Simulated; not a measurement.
**CH4AlB2Cl: single points with varied inputs**

How do the results and run time of CH4AlB2Cl respond when the settings are drawn wide?

Method: the settings change from run to run; program: unnamed code, Gaussian basis.

## 1. The molecule

The geometry comes from an earlier relaxation with PBE0-D4 in a triple-zeta def2 set; it is a stationary point, not always the lowest conformer.

SMILES `Cl[B]1B[CH2][AlH]1`, 9 atoms, charge 0, spin multiplicity 1.

Atoms are counted from 1 here; the program's logs count them from 0.

Bond lengths: Cl1–B2 1.721 Å, B2–B3 1.677 Å, B2–Al5 2.106 Å, B3–C4 1.503 Å, B3–H6 1.200 Å, C4–Al5 2.021 Å, C4–H7 1.084 Å, C4–H8 1.127 Å, Al5–H9 1.585 Å. Angles: Cl1–B2–B3 137.6°, Cl1–B2–Al5 146.6°, B3–B2–Al5 75.5°, B2–B3–C4 108.6°, B2–B3–H6 127.4°, C4–B3–H6 120.4°, B3–C4–Al5 81.8°, B3–C4–H7 126.4°, B3–C4–H8 118.8°, Al5–C4–H7 135.4°, Al5–C4–H8 74.2°, H7–C4–H8 109.3°, B2–Al5–C4 77.5°, B2–Al5–H9 159.6°, C4–Al5–H9 122.9°.

## 2. PBE-QIDH/def2-TZVP

Set apart from the defaults: atoms shaken by 0.15 Å.

in.yaml

```yaml
crystal:
  periodic: [false, false, false]
  atoms:
    - {symbol: Cl, position_ang: [-2.087527, -2.557596, 0.236195]}
    - {symbol: B, position_ang: [-0.545388, -1.265839, 0.667958]}
    - {symbol: B, position_ang: [1.044087, -0.507797, 0.092347]}
    - {symbol: C, position_ang: [0.665157, 0.482355, -0.572048]}
    - {symbol: Al, position_ang: [-0.920887, 0.823513, 0.128545]}
    - {symbol: H, position_ang: [1.639881, -0.787950, 0.779611]}
    - {symbol: H, position_ang: [1.915707, 1.358431, -1.000736]}
    - {symbol: H, position_ang: [-0.104685, 0.696748, -1.153983]}
    - {symbol: H, position_ang: [-1.553119, 2.350172, 0.862303]}
basis:
  gaussian: {orbitals: def2-TZVP}
hamiltonian: {xc: {name: PBE-QIDH}}
output: {forces: true}
```

Run with:

```sh
> dft run in.yaml --threads 2 --pin off --events-out ev --progress --plain --max-ram 4352MiB
```

The log of the run (excerpt; [...] marks lines left out):

```text
Functional definition: PBE-QIDH
  name "PBE-QIDH"
  cite "Brémond, Sancho-García, Pérez-Jiménez & Adamo, J. Chem. Phys. 141, 031101 (2014) doi:10.1063/1.4890314"
  cite "Perdew, Burke & Ernzerhof, Phys. Rev. Lett. 77, 3865 (1996) doi:10.1103/PhysRevLett.77.3865"
[...]
1228 factors; integrals over basis functions are off by at most 9.3e-4 eV
[...]
mean field -21544.12964113 eV, -791.7321611759 hartree, gradient 7.7e-6 eV, S^2 0.000000; 0 other end points of the search recorded, 0 dependent functions left out; unrestricted orbitals would lower it
13 core orbitals not correlated: weight in the atoms' cores, before any rotation towards them, 1.000 or more for the frozen orbitals, at most 0.000 for the correlated occupied ones
reference -21544.12965641 eV, -791.7321617377 hartree; 12, 12 occupied and 166, 166 virtual orbitals, 1228 factors
second order -19.61930403 eV of doubles, -0.00000000 eV of singles
[...]
Total energy: -21550.66942442 eV, -791.9724937792 hartree
Atom 0 at    -2.087527    -2.557596     0.236195 Å, force     2.923479     1.600651     0.985465 eV/Å
Atom 1 at    -0.545388    -1.265839     0.667958 Å, force    -3.274165    -0.482972    -2.962047 eV/Å
Atom 2 at     1.044087    -0.507797     0.092347 Å, force    -5.653152    -8.408157     1.544150 eV/Å
Atom 3 at     0.665157     0.482355    -0.572048 Å, force     8.508212    11.184923    -7.025817 eV/Å
Atom 4 at    -0.920887     0.823513     0.128545 Å, force    -5.129593     1.767534     6.444849 eV/Å
Atom 5 at     1.639881    -0.787950     0.779611 Å, force     8.172352    -2.572283     6.939286 eV/Å
Atom 6 at     1.915707     1.358431    -1.000736 Å, force    -4.066979    -2.208270     0.925656 eV/Å
Atom 7 at    -0.104685     0.696748    -1.153983 Å, force    -2.282948     0.603601    -5.615359 eV/Å
Atom 8 at    -1.553119     2.350172     0.862303 Å, force     0.802796    -1.485026    -1.236183 eV/Å
Dipole moment:     0.339427     0.495275    -0.246699 e Å
```

Run time: 13 s. Hardware: 2 threads of INTEL XEON PLATINUM 8581C at 2.10GHz, shared host; peak memory 0.62 GiB.

Largest force 15.712 eV/Å, dipole 3.12 D.

## 3. B2GP-PLYP/def2-SVP

Options: atoms shaken by 0.03 Å.

in.yaml

```yaml
crystal:
  periodic: [false, false, false]
  atoms:
    - {symbol: Cl, position_ang: [-1.802163, -2.663490, 0.309051]}
    - {symbol: B, position_ang: [-0.802450, -1.168009, 0.345649]}
    - {symbol: B, position_ang: [0.802433, -0.754839, 0.119450]}
    - {symbol: C, position_ang: [0.774760, 0.537333, -0.653954]}
    - {symbol: Al, position_ang: [-0.852272, 0.878250, 0.478312]}
    - {symbol: H, position_ang: [1.664291, -1.154806, 0.796509]}
    - {symbol: H, position_ang: [1.660014, 1.047764, -0.929038]}
    - {symbol: H, position_ang: [-0.077593, 0.721900, -1.425235]}
    - {symbol: H, position_ang: [-1.305173, 2.398442, 0.837569]}
basis:
  gaussian: {orbitals: def2-SVP}
hamiltonian: {xc: {name: B2GP-PLYP}}
output: {forces: true}
```

Same command.

The log of the run (excerpt; [...] marks lines left out):

```text
Functional definition: B2GP-PLYP
  name "B2GP-PLYP"
  cite "Karton, Tarnopolsky, Lamère, Schatz & Martin, J. Phys. Chem. A 112, 12868 (2008) doi:10.1021/jp801805p"
  cite "Becke, Phys. Rev. A 38, 3098 (1988) doi:10.1103/PhysRevA.38.3098"
  cite "Lee, Yang & Parr, Phys. Rev. B 37, 785 (1988) doi:10.1103/PhysRevB.37.785"
[...]
956 factors; integrals over basis functions are off by at most 1.2e-3 eV
[...]
mean field -21546.09359838 eV, -791.8043352738 hartree, gradient 1.9e-6 eV, S^2 0.000000; 0 other end points of the search recorded, 0 dependent functions left out
13 core orbitals not correlated: weight in the atoms' cores, before any rotation towards them, 1.000 or more for the frozen orbitals, at most 0.000 for the correlated occupied ones
reference -21546.09372428 eV, -791.8043399003 hartree; 12, 12 occupied and 73, 73 virtual orbitals, 956 factors
second order -15.79746243 eV of doubles, -0.00000000 eV of singles
[...]
Total energy: -21551.78081075 eV, -792.0133364734 hartree
Atom 0 at    -1.802163    -2.663490     0.309051 Å, force     0.753355     1.042498     0.004777 eV/Å
Atom 1 at    -0.802450    -1.168009     0.345649 Å, force    -1.237699    -1.932946     0.090799 eV/Å
Atom 2 at     0.802433    -0.754839     0.119450 Å, force    -1.155801     0.037751    -0.449000 eV/Å
Atom 3 at     0.774760     0.537333    -0.653954 Å, force    -0.867329    -0.499529    -0.347471 eV/Å
Atom 4 at    -0.852272     0.878250     0.478312 Å, force    -0.253777     1.380570     0.111433 eV/Å
Atom 5 at     1.664291    -1.154806     0.796509 Å, force     0.987579    -0.089281     0.411024 eV/Å
Atom 6 at     1.660014     1.047764    -0.929038 Å, force     0.957959     0.870304    -0.488625 eV/Å
Atom 7 at    -0.077593     0.721900    -1.425235 Å, force     0.695258    -0.174996     0.751902 eV/Å
Atom 8 at    -1.305173     2.398442     0.837569 Å, force     0.120453    -0.634371    -0.084838 eV/Å
Dipole moment:    -0.032127     0.317635    -0.034121 e Å
```

It took 4.6 s on 2 threads of INTEL XEON PLATINUM 8581C at 2.10GHz, shared host.

Largest force 2.297 eV/Å, dipole 1.54 D.

## 4. revPBE0/pcseg-2

This run has multiplicity 3, D3(BJ) with three-body dispersion, relativity set to scalar.

in.yaml

```yaml
crystal:
  periodic: [false, false, false]
  atoms:
    - {symbol: Cl, position_ang: [-1.787629, -2.633807, 0.360748]}
    - {symbol: B, position_ang: [-0.850429, -1.190338, 0.371268]}
    - {symbol: B, position_ang: [0.753091, -0.754327, 0.147366]}
    - {symbol: C, position_ang: [0.795455, 0.522769, -0.644227]}
    - {symbol: Al, position_ang: [-0.863073, 0.914042, 0.442925]}
    - {symbol: H, position_ang: [1.698721, -1.092664, 0.803692]}
    - {symbol: H, position_ang: [1.683897, 1.078432, -0.923501]}
    - {symbol: H, position_ang: [-0.021475, 0.725347, -1.393557]}
    - {symbol: H, position_ang: [-1.320059, 2.384247, 0.818285]}
basis:
  gaussian: {orbitals: pcseg-2}
magnetization: {spin_polarized: true, initial_magnetization: 2}
hamiltonian: {xc: {name: revPBE0}, dispersion: d3bjatm, pseudopotentials: {relativity: scalar}}
```

Same command.

The log of the run (excerpt; [...] marks lines left out):

```text
Functional definition: revPBE0
  name "revPBE0"
  cite "Zhang & Yang, Phys. Rev. Lett. 80, 890 (1998) doi:10.1103/PhysRevLett.80.890"
  cite "Adamo & Barone, J. Chem. Phys. 110, 6158 (1999) doi:10.1063/1.478522"
  cite "Perdew, Burke & Ernzerhof, Phys. Rev. Lett. 77, 3865 (1996) doi:10.1103/PhysRevLett.77.3865"
[...]
1271 factors; their error is unknown
[...]
mean field -21615.68758484 eV, -794.3618671036 hartree, gradient 2.7e-5 eV, S^2 2.008493; 0 other end points of the search recorded, 0 dependent functions left out
reference -21615.68764277 eV, -794.3618692324 hartree; 26, 24 occupied and 188, 190 virtual orbitals, 1271 factors
Total energy: -21616.13014675 eV, -794.3781309540 hartree
Relativity: scalar
```

Wall time 7 s (2 threads of INTEL XEON PLATINUM 8581C at 2.10GHz, shared host); peak memory 0.69 GiB.

⟨S²⟩ 2.008.

## 5. revPBE/6-31G

Options: coordinates scaled by 1.05, D3(BJ) dispersion.

in.yaml

```yaml
crystal:
  periodic: [false, false, false]
  atoms:
    - {symbol: Cl, position_ang: [-1.877010, -2.765498, 0.378785]}
    - {symbol: B, position_ang: [-0.892950, -1.249855, 0.389831]}
    - {symbol: B, position_ang: [0.790746, -0.792044, 0.154735]}
    - {symbol: C, position_ang: [0.835227, 0.548908, -0.676439]}
    - {symbol: Al, position_ang: [-0.906227, 0.959744, 0.465072]}
    - {symbol: H, position_ang: [1.783657, -1.147297, 0.843876]}
    - {symbol: H, position_ang: [1.768092, 1.132353, -0.969676]}
    - {symbol: H, position_ang: [-0.022548, 0.761614, -1.463235]}
    - {symbol: H, position_ang: [-1.386062, 2.503459, 0.859199]}
basis:
  gaussian: {orbitals: 6-31G}
hamiltonian: {xc: {name: revPBE}, dispersion: d3bj}
```

The command is unchanged.

The log of the run:

```text
Functional definition: revPBE
  name "revPBE"
  cite "Zhang & Yang, Phys. Rev. Lett. 80, 890 (1998) doi:10.1103/PhysRevLett.80.890"
  cite "Perdew, Burke & Ernzerhof, Phys. Rev. Lett. 77, 3865 (1996) doi:10.1103/PhysRevLett.77.3865"
  parameter kappa = 1.245
  parameter beta = 0.06672455060314922
  exchange = pbe_x(kappa = kappa, mu = beta*pi^2/3)
  correlation = pbe_c(beta = beta)
785 factors; integrals over basis functions are off by at most 2.2e-4 eV
mean field evaluation 1: about -21559.6232 eV, gradient 4.8e1 eV
mean field evaluation 2: about -21523.1003 eV, gradient 1.0e2 eV
mean field evaluation 4: about -21565.9270 eV, gradient 1.3e1 eV
mean field evaluation 8: about -21566.5245 eV, gradient 4.0e-1 eV
mean field evaluation 16: about -21566.5251 eV, gradient 4.0e-5 eV
mean field -21566.52510687 eV, -792.5551793617 hartree, gradient 4.0e-5 eV, S^2 0.000000; 0 other end points of the search recorded, 0 dependent functions left out
reference -21566.52515883 eV, -792.5551812713 hartree; 25, 25 occupied and 36, 36 virtual orbitals, 785 factors
Total energy: -21566.99840750 eV, -792.5725728392 hartree
```

Wall time 0.8 s (2 threads of INTEL XEON PLATINUM 8581C at 2.10GHz, shared host).

## 6. revPBE/cc-pVTZ

This run has density fitting with def2-universal-jkfit, D3(BJ) dispersion, the search for lower states set to light.

in.yaml

```yaml
crystal:
  periodic: [false, false, false]
  atoms:
    - {symbol: Cl, position_ang: [-1.787629, -2.633807, 0.360748]}
    - {symbol: B, position_ang: [-0.850429, -1.190338, 0.371268]}
    - {symbol: B, position_ang: [0.753091, -0.754327, 0.147366]}
    - {symbol: C, position_ang: [0.795455, 0.522769, -0.644227]}
    - {symbol: Al, position_ang: [-0.863073, 0.914042, 0.442925]}
    - {symbol: H, position_ang: [1.698721, -1.092664, 0.803692]}
    - {symbol: H, position_ang: [1.683897, 1.078432, -0.923501]}
    - {symbol: H, position_ang: [-0.021475, 0.725347, -1.393557]}
    - {symbol: H, position_ang: [-1.320059, 2.384247, 0.818285]}
basis:
  gaussian: {orbitals: cc-pVTZ, fitting: {mean_field: def2-universal-jkfit}}
hamiltonian: {xc: {name: revPBE}, dispersion: d3bj}
scf: {lower_state_search: light}
output: {forces: true}
```

Launched as before.

The log of the run (excerpt; [...] marks lines left out):

```text
Functional definition: revPBE
  name "revPBE"
  cite "Zhang & Yang, Phys. Rev. Lett. 80, 890 (1998) doi:10.1103/PhysRevLett.80.890"
  cite "Perdew, Burke & Ernzerhof, Phys. Rev. Lett. 77, 3865 (1996) doi:10.1103/PhysRevLett.77.3865"
[...]
553 factors; integrals over basis functions are off by at most 1.1e0 eV
[...]
mean field -21570.59618405 eV, -792.7047886885 hartree, gradient 4.6e-5 eV, S^2 0.000000; 0 other end points of the search recorded, 0 dependent functions left out
[...]
reference -21570.59624307 eV, -792.7047908576 hartree; 25, 25 occupied and 189, 189 virtual orbitals, 553 factors
Total energy: -21571.08973675 eV, -792.7229264158 hartree
Atom 0 at    -1.787629    -2.633807     0.360748 Å, force    -0.259590    -0.380578     0.004503 eV/Å
Atom 1 at    -0.850429    -1.190338     0.371268 Å, force     0.200168     0.119900    -0.003747 eV/Å
Atom 2 at     0.753091    -0.754327     0.147366 Å, force    -0.055745    -0.268575     0.140422 eV/Å
Atom 3 at     0.795455     0.522769    -0.644227 Å, force     0.241283     0.130344    -0.174544 eV/Å
Atom 4 at    -0.863073     0.914042     0.442925 Å, force    -0.302268     0.036858     0.144997 eV/Å
Atom 5 at     1.698721    -1.092664     0.803692 Å, force     0.123606    -0.038799     0.082406 eV/Å
Atom 6 at     1.683897     1.078432    -0.923501 Å, force     0.197688     0.113321    -0.088996 eV/Å
Atom 7 at    -0.021475     0.725347    -1.393557 Å, force    -0.132739     0.074150    -0.147045 eV/Å
Atom 8 at    -1.320059     2.384247     0.818285 Å, force    -0.012403     0.213378     0.042005 eV/Å
Dipole moment:    -0.047262     0.288733    -0.068115 e Å
```

Wall time 2.2 s (2 threads of INTEL XEON PLATINUM 8581C at 2.10GHz, shared host); peak memory 0.27 GiB.

Largest force 0.461 eV/Å, dipole 1.44 D.

[end of part 1 of 2]

Hardware used for the timed runs behind this: 2 threads of Intel Xeon Platinum 8581C. The machines were shared, and the program was a development build.
